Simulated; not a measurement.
# Mg on a Ga site in GaN, part 4 of 4

A defect calculation: Mg on a Ga site in GaN, supercell of 16 sites, in the charges 0, -1.

DFT PBE, scalar-relativistic, plane waves, PAW. The steps go on from the part before.

## Step 14: The log goes on: Mg on a Ga site (a), charge -1, atoms relaxed at the host's cell

Output, continued:

```text
  atom   4  Ga    -0.00016272     0.00012846    -0.00038594
  atom   5  Ga     0.00047991     0.00038733    -0.00050187
  atom   6  Ga    -0.00027150    -0.00039384    -0.00011040
  atom   7  Ga    -0.00011091     0.00012594    -0.00031659
  atom   8  Ga     0.00006188     0.00027169    -0.00053874
  atom   9  N     -0.00032050     0.00001451     0.00114365
  atom  10  N     -0.00009380     0.00008681     0.00006209
  atom  11  N      0.00009909     0.00005287     0.00060450
  atom  12  N     -0.00020297    -0.00021115     0.00057756
  atom  13  N     -0.00044595     0.00009463     0.00036197
  atom  14  N     -0.00003569    -0.00030726     0.00066111
  atom  15  N      0.00052461    -0.00011144     0.00040540
  atom  16  N      0.00007866    -0.00020348     0.00013444
  max |Σ_I F_I| component: 5.74e-5 eV/Å
--- Charged-cell corrections in eV (Makov–Payne, q = -1.000 e, ε = 10.999) ---
  F (periodic)     = -31473.982058  (uncorrected; the corrections below are reported, never added to it)
  E_corr1          = +0.329922  (monopole, q²α_M/2εL)
  F Makov-Payne    = -31473.652137  (F + E_corr1; no measured alignment; for a localised charge, not one spread in a band: unchecked)
  no potential alignment in this run, which stands beside a crystal: run the host's input off dft write-host-input, and read the two finished runs by dft place-levels (neither reads a slab, a wire or a sheet, whose cell leaves a vacuum)
--- Band table (eV; the first three rows and the last of 14) ---
[... 4 lines left out ...]
--- Relaxed structure (4 steps of the walk, 4 accepted, 0 SCFs on fresh bases) ---
  F+E_penalty+E_count = -31473.98205822 eV   max|allowed force component| = 1.142e-3 eV/Å
  atoms:
    - { symbol: Mg, position: [0.497676189566522, 0.5003279286856019, 0.0026147601338366022] }
    - { symbol: Ga, position: [0.49391409512167767, 0.004091063234183651, -0.001147319384766754] }
    - { symbol: Ga, position: [1.00143965458842, 0.49656164534181646, -0.0011393649945148354] }
    - { symbol: Ga, position: [1.0014414268470138, 0.00408167266118542, -0.001140988174504587] }
    - { symbol: Ga, position: [0.4939216993411115, 0.49656064759824825, 0.5063803238399469] }
    - { symbol: Ga, position: [0.4939275771578028, 0.004083895229728518, 0.5063800103000332] }
    - { symbol: Ga, position: [1.0014471630552095, 0.496556242155328, 0.5063835458521161] }
    - { symbol: Ga, position: [0.997682724523218, 0.0003197845530872323, 0.5026202840794671] }
    - { symbol: N, position: [0.37003657674145524, 0.37266022636625745, 0.38559457249329715] }
    - { symbol: N, position: [0.3732373336151072, 0.8751387333380587, 0.37743653453796094] }
    - { symbol: N, position: [0.8725042194582999, 0.3758674253409291, 0.3774421561373111] }
    - { symbol: N, position: [0.8725077364275174, 0.8751314168377863, 0.37744013176860947] }
    - { symbol: N, position: [0.37002101457805553, 0.37267089093124084, 0.8749692967066203] }
    - { symbol: N, position: [0.3700310887232796, 0.8832889497205908, 0.8749651717982845] }
    - { symbol: N, position: [0.8806542384498441, 0.37265909238769745, 0.874965719861575] }
    - { symbol: N, position: [0.8724973867054665, 0.8751381053182599, 0.8781729650447286] }
```

It took 38 s on 4 threads of Arm Neoverse V1, shared host; peak memory 0.76 GiB.

Step by step:

| step | energy from step 1 (eV/cell) | largest force component (eV/Å) |
| --- | --- | --- |
| 1 | 0.0000 | 0.6601 |
| 2 | -0.0566 | 0.2993 |
| 3 | -0.0686 | 0.0663 |
| 4 | -0.0693 | 0.0011 |

Step 1 is the start.

The atom that moved most is N13, by 0.05 Å.

The maps below use the cell's axes, with the origin moved to put the defect at the centre.

Density in a lattice plane of the grid's cell (edges 6.43 and 6.43 Å, at 0.497 of the third edge), which holds Mg and Ga.

Ten even steps from ' ' (0.06 e/Å³) to '@' (46.33 e/Å³):
```
====..                ..==--                  ..
                                                
                                                
                                                
                                                
                                                
                                                
                                                
..                  ..::..                    ::
%%--                ..--++::                ..++
**++..                ..----..                ::
  ..                                            
                                                
                                                
                                                
                                                
                                                
                                                
::                  ..--::                  ..::
@@==                ..**%%--                ..++
```
Columns run along the first of these edges and rows up along the second, over one cell in 24 and 20 even steps from the bottom left corner. Atoms in the plane (fractional): Mg at (0.50, 0.49), Ga at (0.00, 0.48), Ga at (0.49, 0.99), Ga at (0.00, 0.99).

ELF in the same plane.

Values, 12 rows by 12 columns:
```
0.08 0.09 0.33 0.72 0.69 0.29 0.07 0.10 0.32 0.74 0.71 0.30
0.27 0.22 0.31 0.76 0.76 0.70 0.29 0.21 0.29 0.77 0.77 0.72
0.48 0.16 0.20 0.62 0.83 0.81 0.54 0.17 0.17 0.55 0.77 0.76
0.33 0.13 0.05 0.17 0.34 0.31 0.33 0.13 0.05 0.17 0.34 0.39
0.14 0.19 0.14 0.09 0.03 0.32 0.28 0.03 0.10 0.15 0.21 0.13
0.17 0.13 0.29 0.51 0.17 0.37 0.24 0.31 0.22 0.50 0.28 0.09
0.06 0.08 0.33 0.75 0.79 0.19 0.37 0.38 0.18 0.80 0.70 0.29
0.26 0.23 0.32 0.75 0.78 0.80 0.16 0.04 0.21 0.83 0.77 0.70
0.51 0.17 0.20 0.56 0.75 0.77 0.57 0.11 0.15 0.63 0.77 0.74
0.34 0.15 0.06 0.20 0.36 0.39 0.34 0.16 0.05 0.20 0.36 0.39
0.13 0.20 0.13 0.15 0.22 0.11 0.14 0.19 0.12 0.13 0.21 0.12
0.29 0.12 0.29 0.46 0.26 0.08 0.17 0.14 0.27 0.43 0.26 0.09
```
Columns run along the first of these edges and rows up along the second, over one cell in 12 and 12 even steps from the bottom left corner. Atoms in the plane (fractional): Mg at (0.50, 0.49), Ga at (0.00, 0.48), Ga at (0.49, 0.99), Ga at (0.00, 0.99).

Both are smooth fields of the valence electrons: close to the nuclei they are not physical.

The highest ELF values outside the cores: 0.89 on the N–Mg line, 0.7 Å from N; 0.86 on the N–Ga line, 0.7 Å from N; 0.85 in the shell around N, 0.6 Å from N.

## Step 15: A run with other settings

The input, input.yaml:

```yaml
crystal:
  lattice:
    - [0.0, 4.5484769922, -4.5484769922]
    - [4.5484769922, 4.5484769922, 0.0]
    - [4.5484769922, 0.0, -4.5484769922]
  atoms:
    - { symbol: Mg, position: [0.4976761896, 0.5003279287, 0.0026147601] }
    - { symbol: Ga, position: [0.4939140951, 0.0040910632, -0.0011473194] }
    - { symbol: Ga, position: [1.0014396546, 0.4965616453, -0.001139365] }
    - { symbol: Ga, position: [1.0014414268, 0.0040816727, -0.0011409882] }
    - { symbol: Ga, position: [0.4939216993, 0.4965606476, 0.5063803238] }
    - { symbol: Ga, position: [0.4939275772, 0.0040838952, 0.5063800103] }
    - { symbol: Ga, position: [1.0014471631, 0.4965562422, 0.5063835459] }
    - { symbol: Ga, position: [0.9976827245, 0.0003197846, 0.5026202841] }
    - { symbol: "N", position: [0.3700365767, 0.3726602264, 0.3855945725] }
    - { symbol: "N", position: [0.3732373336, 0.8751387333, 0.3774365345] }
    - { symbol: "N", position: [0.8725042195, 0.3758674253, 0.3774421561] }
    - { symbol: "N", position: [0.8725077364, 0.8751314168, 0.3774401318] }
    - { symbol: "N", position: [0.3700210146, 0.3726708909, 0.8749692967] }
    - { symbol: "N", position: [0.3700310887, 0.8832889497, 0.8749651718] }
    - { symbol: "N", position: [0.8806542384, 0.3726590924, 0.8749657199] }
    - { symbol: "N", position: [0.8724973867, 0.8751381053, 0.878172965] }
  host:
    lattice:
      - [0.0, 2.2742384961, 2.2742384961]
      - [2.2742384961, 0.0, 2.2742384961]
      - [2.2742384961, 2.2742384961, 0.0]
    atoms:
      - { symbol: Ga, position: [0.0, 0.0, 0.0] }
      - { symbol: "N", position: [0.25, 0.25, 0.25] }
total_charge: -2
basis:
  ecutwfc: 420
  xc_grid: 2
kpoints:
  mp_grid: { grid: [3, 3, 3], shift: [0.0, 0.0, 0.0] }
hamiltonian:
  xc: pbe
scf:
  occupations: { method: tetrahedron }
output:
  forces: true
  eigenvalues: true
```

Run with:

```
$ dft run input.yaml --threads 4 --pin off --max-ram 8192MiB --backend cpu --events-out ev --progress --plain --runs-dir out
```

Output (excerpt; [...] marks lines left out):

```text
Warning: output.forces, output.stress, relax.cell or npt_langevin: where a Kohn–Sham band that disperses or a degenerate level is filled in part under the method tetrahedron, the forces or the stress that this run publishes need not agree with its energy (scf.occupations.method in the [...]
Warning: the atoms were moved onto the symmetric positions of the space group found under crystal.symmetry.tolerance 1.0e-5 (fractional; no operation is sought that the atoms, as they stand in a round, miss by more than twice it, and no atom is moved by as much as it), and the run uses [...]
Warning: at least one further symmetry operation maps every atom of the structure, as the run holds it, onto an atom to within 2.41e-5 (fractional), and is not used: no operation is sought that the atoms, as the run holds them, miss by more than 2.00e-5, twice crystal.symmetry.tolerance [...]
Warning: 16 further operations each map every atom onto an atom to within the bar at which the run's group was sought, crystal.symmetry.tolerance = 1.0e-5 (fractional) or twice it, and were not used: together with those that the run uses (4 unitary) they do not form a group (the best of [...]
Warning: RAYON_NUM_THREADS=4 ignored (pool sized by the plan → 4); use --threads N
[...]
SCF iter  12: F=-31461.854944 eV  HF=-31461.854944 eV  |F-HF|=4.35e-9  |Δ(HF+E_count)|=   5.04e-6  Δρ=3.67e-6  dr2=3.63e-8  ethr=6.99e-11  ⟨swp⟩=8.0  Hψ=3045  notcnv=0
[...]
SCF converged after 12 iterations
Stability not checked: this state was not tested for a lower state beside it, because cold or Methfessel-Paxton smearing, or corrected tetrahedra, fill the levels in a way that the test cannot read (fill_not_monotonic; see scf.lower_state_search)
Free energy (F): -31461.854944 eV
[...]
E sigma→0 (E₀):  -31461.854944 eV
Entropy (-TS):   -0.003513 eV (-0.220 meV/atom)
Fermi energy:    12.811759 eV
[...]
--- Forces (eV/Å), atoms counted from 1 ---
  atom   1  Mg    -0.00000000    -0.00000000    -0.00103107
  atom   2  Ga    -0.00000000    -0.00000000    -0.16734668
  atom   3  Ga     0.16661365     0.00021010    -0.00029841
  atom   4  Ga    -0.00021010    -0.16661365    -0.00029841
  atom   5  Ga     0.00021010     0.16661365    -0.00029841
  atom   6  Ga    -0.16661365    -0.00021010    -0.00029841
  atom   7  Ga    -0.00000000    -0.00000000     0.16616876
  atom   8  Ga    -0.00000000     0.00000000    -0.00048629
[...]
--- Band table (eV; the first three rows and the last of 8) ---
[...]
```

Wall time 5.8 s (4 threads of Arm Neoverse V1, shared host); peak memory 0.66 GiB.

## Step 16: A look at that input

The program finished normally, with warnings (band table not solved further, near symmetry operation missed by atoms, structure snapped to symmetry). Its log warns: «output.forces, output.stress, relax.cell or npt_langevin: where a Kohn–Sham band that disperses or a degenerate level is filled in part under the method tetrahedron ...»

Look at the input: total_charge is -2. The net charge is not the one intended, so the run treats another number of electrons.

The way back: set total_charge to -1.

| run | ending | energy change | gap (eV) | force (eV/Å) | cycles | time |
| --- | --- | --- | --- | --- | --- | --- |
| step 13 | converged | - | 1.52 | 0.00 | - | 38 s |
| altered | converged | not comparable | 0.00 | 0.17 | 12 | 5.8 s |

After a change of charge the difference of the totals has no physical meaning; the Fermi level moves into a band, so no gap parts filled from empty levels (it was 1.52 eV) and the largest force goes from 0.00 to 0.17 eV/Å. The smearing changed too.

## Step 17: Formation energy and levels

| charge | E(defect cell) - E(host) (eV) | image and alignment correction (eV) | over the neutral state, Fermi level at the valence top (eV) | formation energy (eV) | moment over the host's (μB) | largest move (Å) | neighbours |
| --- | --- | --- | --- | --- | --- | --- | --- |
| 0 | 1860.353 | 0.000 | 0.000 | 1.13 | 0.78 | 0.06 | 4 N at 2.03 Å |
| -1 | 1869.244 | 0.664 | 0.318 | 1.45 | 0.00 | 0.04 | 4 N at 2.01 Å |

Atoms are taken from and returned to the elements' standard states: Ga -3783.020 eV, Mg -1923.801 eV an atom at this level. Charged cells are corrected for image charges with the static dielectric tensor and aligned with the host's potential at far atoms (dft place-levels); the valence top of the host lies at 9.238 eV on the runs' scale, and no band-filling term is added.

| Fermi level (eV) | charge 0 | charge -1 |
| --- | --- | --- |
| 0.00 | 1.13 | 1.45 |
| 0.39 | 1.13 | 1.07 |
| 0.77 | 1.13 | 0.68 |
| 1.16 | 1.13 | 0.30 |
| 1.54 | 1.13 | -0.09 |

## Step 18: What came out

What follows sums up all 4 parts. Changes of volume or cell count from the first structure of part 1.

| quantity | value |
| --- | --- |
| relaxed cell (conventional) | a = 4.548 Å, b = 4.548 Å, c = 4.548 Å, α = 90.00°, β = 90.00°, γ = 90.00° |
| space group (0.01 Å) | F-43m (No. 216) |
| volume | 11.76 Å³/atom |
| formation energy (elements from runs with the same settings, not shown) | -0.44 eV/atom |
| host gap | 1.54 eV |
| formation energy, neutral | 1.13 eV |
| moment, neutral | 0.78 μB |
| nearest atoms after relaxation, one image of each, neutral | 4 N at 2.03 Å |
| level (0/-1) above the valence top | 0.32 eV |
| step 4, run with mp_grid.grid [12, 12, 12] (against step 3) | -0.1 meV/atom |
| step 11, run with basis.precision f64, eigensolver.kind davidson, total_charge -1 (against step 9) | converged, 14 SCF cycles; not a sound result |
| step 15, run with total_charge -2, occupations.method tetrahedron, width left out (against step 13) | converged, 12 SCF cycles; not a sound result |

The relaxed volume is 2.8 % larger than at the start. The neutral defect costs 1.13 eV against the elements. The neutral defect changes the cell's moment by 0.78 μB (a fraction, from partly filled bands of the small cell). Among the charges computed the stable one is 0 at the valence top, changing to -1 at 0.32 eV, in a gap of 1.54 eV. The alignment term, up to 0.33 eV here, is marked as doubtful by the program in a cell of this size. Levels are placed in the host's Kohn-Sham gap, which is usually too small at this level and squeezes them. With 16 host sites the defect feels its images, so energies are good to tenths of an eV at best. Other minima may exist. Where the defect's electrons or holes spill into a band, band filling in so small a cell adds more.
